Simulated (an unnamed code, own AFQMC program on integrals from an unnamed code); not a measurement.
# W2 (singlet): AFQMC on the coupled-cluster ladder at distance W1–W2 = 4.350 Å, def2-SVP

How near does AFQMC come to the top of the ladder for W2 (singlet)?

Program: unnamed code, Gaussian basis, and an in-house AFQMC program on its integrals; all values are calculated. Level of theory: def2-SVP, frozen cores. These are calculated values, not measurements.

Plan: CCSD(T) on RHF; CCSDT(Q) on RHF; PBE (unrestricted); PBE0 (unrestricted); B3LYP (unrestricted); UHF; CCSD(T) on UHF; CCSDT(Q) on UHF; Phaseless AFQMC, CISD trial on UHF.

27 further runs of the same task are left out: 17 that didn't finish, 10 set aside as unsound or not needed.

## (1) What is computed

The geometry derives from a PBE0/def2-TZVP stationary point (not a proven minimum). One bond is set to the value named and the two fragments are kept rigid. No spin-orbit coupling is included. Elements past krypton take def2 core potentials.

2 atoms, charge 0, spin multiplicity 1.

Atoms are counted from 1 here; the program's logs count them from 0.

No contacts short enough for the rule that draws bonds.

Geometry (Å):

| atom | x (Å) | y (Å) | z (Å) |
| --- | --- | --- | --- |
| W1 | 0.0000 | 0.0000 | 0.0000 |
| W2 | 0.0000 | 0.0000 | 4.3500 |

## (2) CCSD(T) on RHF

Contents of in.yaml:

```yaml
crystal:
  periodic: [false, false, false]
  atoms:
    - {symbol: W, position_ang: [0.000000, 0.000000, 0.000000]}
    - {symbol: W, position_ang: [0.000000, 0.000000, 4.350000]}
basis:
  gaussian: {orbitals: def2-SVP}
magnetization: {spin_polarized: false}
correlation: {method: ccsd_t, electrons: outside_noble_gas, hamiltonian_folder: ham}
```

Started as:

```
$ dft run in.yaml --threads 1 --pin off --events-out ev --progress --plain --max-ram 16896MiB --backend cuda --devices 0, --max-vram 18GiB
```

Output, shortened:

```text
Functional definition: HF
  name "HF"
  cite "Fock, Z. Phys. 61, 126 (1930) doi:10.1007/BF01340294"
  parent pbe
[...]
634 factors; integrals over basis functions are off by at most 5.5e-4 eV
[...]
mean field -3602.41596289 eV, -132.3863448309 hartree, gradient 1.9e-6 eV, S^2 0.000000; 27 other end points of the search recorded, 0 dependent functions left out; unrestricted orbitals would lower it
[...]
determinant -3602.41596289 eV, -132.3863448309 hartree, with singles and doubles -3608.26885433 eV, -132.6014346241 hartree
determinant -3602.41551919 eV, -132.3863285252 hartree, with singles and doubles -3608.26836052 eV, -132.6014164770 hartree
determinant -3602.41282568 eV, -132.3862295408 hartree, with singles and doubles -3608.26178263 eV, -132.6011747438 hartree
determinant -3602.41281559 eV, -132.3862291697 hartree, with singles and doubles -3608.26170976 eV, -132.6011720659 hartree
determinant -3602.40133300 eV, -132.3858071924 hartree, with singles and doubles -3608.25491786 eV, -132.6009224682 hartree
determinant -3602.39688897 eV, -132.3856438773 hartree, with singles and doubles -3608.24686052 eV, -132.6006263665 hartree
determinant -3602.35360672 eV, -132.3840532842 hartree, with singles and doubles -3608.20947025 eV, -132.5992522996 hartree
determinant -3600.91957069 eV, -132.3313534317 hartree, with singles and doubles -3607.18777729 eV, -132.5617057758 hartree
[...]
determinant -3602.41551919 eV, -132.3863285252 hartree, with singles and doubles -3608.31328694 eV, -132.6030674926 hartree
determinant -3602.41282568 eV, -132.3862295408 hartree, with singles and doubles -3608.30614279 eV, -132.6028049499 hartree
determinant -3602.41281559 eV, -132.3862291697 hartree, with singles and doubles -3608.30605955 eV, -132.6028018908 hartree
determinant -3602.40133300 eV, -132.3858071924 hartree, with singles and doubles -3608.30022825 eV, -132.6025875943 hartree
determinant -3602.39688897 eV, -132.3856438773 hartree, with singles and doubles -3608.29159545 eV, -132.6022703450 hartree
determinant -3602.35360672 eV, -132.3840532842 hartree, with singles and doubles -3608.25465813 eV, -132.6009129233 hartree
determinant -3581.71628412 eV, -131.6256456670 hartree, with singles and doubles -3685.76034777 eV, -135.4491944825 hartree
determinant -3581.71628412 eV, -131.6256456670 hartree, with no singles and doubles
[...]
unrestricted determinant -3611.20317143 eV, -132.7092687887 hartree, S^2 5.9641
8 core orbitals not correlated: weight in the atoms' cores, before any rotation towards them, 1.000 or more for the frozen orbitals, at most 0.000 for the correlated occupied ones
reference -3602.41596289 eV, -132.3863448309 hartree; 6, 6 occupied and 50, 50 virtual orbitals, 634 factors
second order -4.68318118 eV of doubles, -0.00000000 eV of singles
cycle   1  -5.89778528 eV  change   -2.3e-6 eV  update   7.9e-6
[...]
cycle   4  -5.89780906 eV  change   -5.7e-6 eV  update   5.6e-6
perturbative correction -0.41379214 eV, -0.0152065805 hartree
WARN: the method's energy lies above the unrestricted determinant's, so it is not that of the lowest state
Total energy: -3608.72756409 eV, -132.6182918968 hartree
```

Wall time 34 s (1 × NVIDIA H100 80GB HBM3 with 1 thread of AMD EPYC 7R13 (Zen 3), shared host); peak host memory 1.7 GiB.

From the report: correlation -6.3116 eV; T1 0.018; largest double amplitude 0.06. The report marks this result as in doubt.

This run also writes the integrals to the folder ham.

## (3) CCSDT(Q) on RHF

in.yaml: that of step 2 with these lines changed.

```diff
@@ -8,2 +8,2 @@
 magnetization: {spin_polarized: false}
-correlation: {method: ccsd_t, electrons: outside_noble_gas, hamiltonian_folder: ham}
+correlation: {method: ccsdt_q, electrons: outside_noble_gas}
```

Launched as before.

Output:

```text
Functional definition: HF
  name "HF"
  cite "Fock, Z. Phys. 61, 126 (1930) doi:10.1007/BF01340294"
  parent pbe
  exchange = exact_x
  correlation = 0
1159 factors; integrals over basis functions are off by at most 9.8e-8 eV
mean field evaluation 1: about -3587.3749 eV, gradient 7.2e0 eV
mean field evaluation 2: about -3587.3764 eV, gradient 7.2e0 eV
mean field evaluation 4: about -3587.8735 eV, gradient 2.3e0 eV
mean field evaluation 8: about -3588.3396 eV, gradient 5.0e0 eV
mean field evaluation 16: about -3588.4721 eV, gradient 1.6e-1 eV
mean field evaluation 32: about -3602.4142 eV, gradient 6.2e-1 eV
mean field evaluation 64: about -3602.4160 eV, gradient 2.2e-4 eV
mean field evaluation 96: about -3588.4717 eV, gradient 7.0e-5 eV
mean field evaluation 128: about -3602.4155 eV, gradient 2.7e-2 eV
mean field evaluation 160: about -3602.3583 eV, gradient 7.2e-2 eV
mean field evaluation 192: about -3600.9196 eV, gradient 4.2e-5 eV
mean field evaluation 224: about -3602.4128 eV, gradient 1.4e-1 eV
mean field evaluation 256: about -3602.4155 eV, gradient 1.9e-3 eV
mean field evaluation 288: about -3602.4013 eV, gradient 7.0e-2 eV
mean field evaluation 320: about -3602.4147 eV, gradient 4.6e-1 eV
mean field evaluation 352: about -3602.4137 eV, gradient 6.2e-1 eV
mean field evaluation 384: about -3602.2732 eV, gradient 5.8e0 eV
mean field evaluation 416: about -3602.2762 eV, gradient 5.8e0 eV
mean field evaluation 448: about -3602.4152 eV, gradient 2.6e-2 eV
mean field evaluation 480: about -3602.4081 eV, gradient 1.5e-2 eV
mean field evaluation 512: about -3602.4119 eV, gradient 2.8e-1 eV
mean field evaluation 544: about -3602.4155 eV, gradient 8.5e-4 eV
mean field evaluation 576: about -3602.4154 eV, gradient 2.0e-2 eV
mean field evaluation 608: about -3602.3598 eV, gradient 3.8e0 eV
mean field evaluation 640: about -3602.4157 eV, gradient 6.7e-2 eV
mean field evaluation 672: about -3602.4160 eV, gradient 4.5e-2 eV
mean field evaluation 704: about -3602.3562 eV, gradient 2.0e-2 eV
mean field evaluation 736: about -3602.3536 eV, gradient 3.0e-4 eV
mean field evaluation 768: about -3600.8887 eV, gradient 1.4e0 eV
mean field evaluation 800: about -3596.1795 eV, gradient 1.3e-1 eV
mean field evaluation 832: about -3595.7672 eV, gradient 1.5e0 eV
mean field evaluation 864: about -3596.1469 eV, gradient 5.4e-1 eV
mean field evaluation 896: about -3596.2202 eV, gradient 8.0e-2 eV
mean field evaluation 928: about -3596.2218 eV, gradient 8.7e-4 eV
mean field evaluation 960: about -3595.7718 eV, gradient 2.0e0 eV
mean field evaluation 992: about -3596.0562 eV, gradient 1.1e-2 eV
mean field evaluation 1024: about -3595.4502 eV, gradient 1.4e-1 eV
mean field evaluation 1056: about -3595.4541 eV, gradient 7.7e-3 eV
mean field evaluation 1088: about -3594.4585 eV, gradient 1.6e0 eV
mean field evaluation 1120: about -3602.3969 eV, gradient 4.7e-6 eV
mean field -3602.41597917 eV, -132.3863454294 hartree, gradient 1.2e-6 eV, S^2 0.000000; 28 other end points of the search recorded, 0 dependent functions left out; unrestricted orbitals would lower it
[... 14 lines left out ...]
determinant -3602.41597917 eV, -132.3863454294 hartree, with singles and doubles -3608.26890502 eV, -132.6014364871 hartree
determinant -3602.41553549 eV, -132.3863291244 hartree, with singles and doubles -3608.26841129 eV, -132.6014183426 hartree
determinant -3602.41550343 eV, -132.3863279461 hartree, with singles and doubles -3608.26881408 eV, -132.6014331448 hartree
determinant -3602.41284246 eV, -132.3862301571 hartree, with singles and doubles -3608.26183382 eV, -132.6011766251 hartree
determinant -3602.41283237 eV, -132.3862297863 hartree, with singles and doubles -3608.26176136 eV, -132.6011739622 hartree
determinant -3602.40134916 eV, -132.3858077865 hartree, with singles and doubles -3608.25496806 eV, -132.6009243130 hartree
determinant -3602.39690545 eV, -132.3856444828 hartree, with singles and doubles -3608.24691104 eV, -132.6006282230 hartree
determinant -3602.35362336 eV, -132.3840538953 hartree, with singles and doubles -3608.20952048 eV, -132.5992541454 hartree
determinant -3600.91959749 eV, -132.3313544169 hartree, with singles and doubles -3607.18782491 eV, -132.5617075256 hartree
determinant -3588.47170455 eV, -131.8739027885 hartree, with singles and doubles -3603.90451245 eV, -132.4410480182 hartree
determinant -3602.41597917 eV, -132.3863454294 hartree, with singles and doubles -3608.31379767 eV, -132.6030862613 hartree
determinant -3602.41553549 eV, -132.3863291244 hartree, with singles and doubles -3608.31333991 eV, -132.6030694391 hartree
determinant -3602.41550343 eV, -132.3863279461 hartree, with singles and doubles -3608.31375422 eV, -132.6030846648 hartree
determinant -3602.41284246 eV, -132.3862301571 hartree, with singles and doubles -3608.30619542 eV, -132.6028068839 hartree
determinant -3602.41283237 eV, -132.3862297863 hartree, with singles and doubles -3608.30611192 eV, -132.6028038153 hartree
determinant -3602.40134916 eV, -132.3858077865 hartree, with singles and doubles -3608.30028024 eV, -132.6025895052 hartree
determinant -3602.39690545 eV, -132.3856444828 hartree, with singles and doubles -3608.29164660 eV, -132.6022722246 hartree
determinant -3602.35362336 eV, -132.3840538953 hartree, with singles and doubles -3608.25470885 eV, -132.6009147874 hartree
determinant -3581.71639207 eV, -131.6256496341 hartree, with singles and doubles -3685.75896453 eV, -135.4491436492 hartree
determinant -3581.71639207 eV, -131.6256496341 hartree, with no singles and doubles
unrestricted determinant -3611.20317401 eV, -132.7092688833 hartree, S^2 5.9641
8 core orbitals not correlated: weight in the atoms' cores, before any rotation towards them, 1.000 or more for the frozen orbitals, at most 0.000 for the correlated occupied ones
[... 1 line left out ...]
second order -4.68326722 eV of doubles, -0.00000000 eV of singles
[... 341 lines left out ...]
the amplitudes didn't converge, or were refused; trying again from the screening CCSD amplitudes
[... 344 lines left out ...]
Error: not converged in 300 cycles: update norm 3.194e-4, energy change -6.381e-5 eV, smallest ratio of the change in the update to the step in singles and doubles: 1.3e-2
```

It took 37 s on 1 × NVIDIA H100 80GB HBM3 with 1 thread of AMD EPYC 7R13 (Zen 3), shared host; peak host memory 1.7 GiB.

The run did not converge; it gives no energy for the table.

## (4) PBE (unrestricted)

Contents of in.yaml:

```yaml
crystal:
  periodic: [false, false, false]
  atoms:
    - {symbol: W, position_ang: [0.000000, 0.000000, 0.000000]}
    - {symbol: W, position_ang: [0.000000, 0.000000, 4.350000]}
basis:
  gaussian: {orbitals: def2-SVP}
magnetization: {spin_polarized: true, initial_magnetization: 0}
hamiltonian: {xc: {name: PBE}}
output: {orbitals: {seedname: orbitals}}
```

Started as:

```
$ dft run in.yaml --threads 1 --pin off --events-out ev --progress --plain --max-ram 5632MiB --backend cpu
```

Output, shortened:

```text
Functional definition: PBE
  name "PBE"
  cite "Perdew, Burke & Ernzerhof, Phys. Rev. Lett. 77, 3865 (1996) doi:10.1103/PhysRevLett.77.3865"
  parent pbe
[...]
614 factors; their error is unknown
[...]
mean field -3644.71387028 eV, -133.9407642571 hartree, gradient 1.6e-6 eV, S^2 5.783455; 15 other end points of the search recorded, 0 dependent functions left out
reference -3644.71391283 eV, -133.9407658205 hartree; 14, 14 occupied and 50, 50 virtual orbitals, 614 factors
Total energy: -3644.71391283 eV, -133.9407658205 hartree
```

Wall time 88 s (1 thread of AMD EPYC 7R13 (Zen 3), shared host); peak memory 1.7 GiB.

From the report: ⟨S²⟩ of the determinant 5.783 (pure singlet: 0.00). The determinant is far from a pure spin state, so its energy mixes those of several spin states (harmless only where they are near-degenerate, as at dissociation).

(Continued in part 2 of 2.)
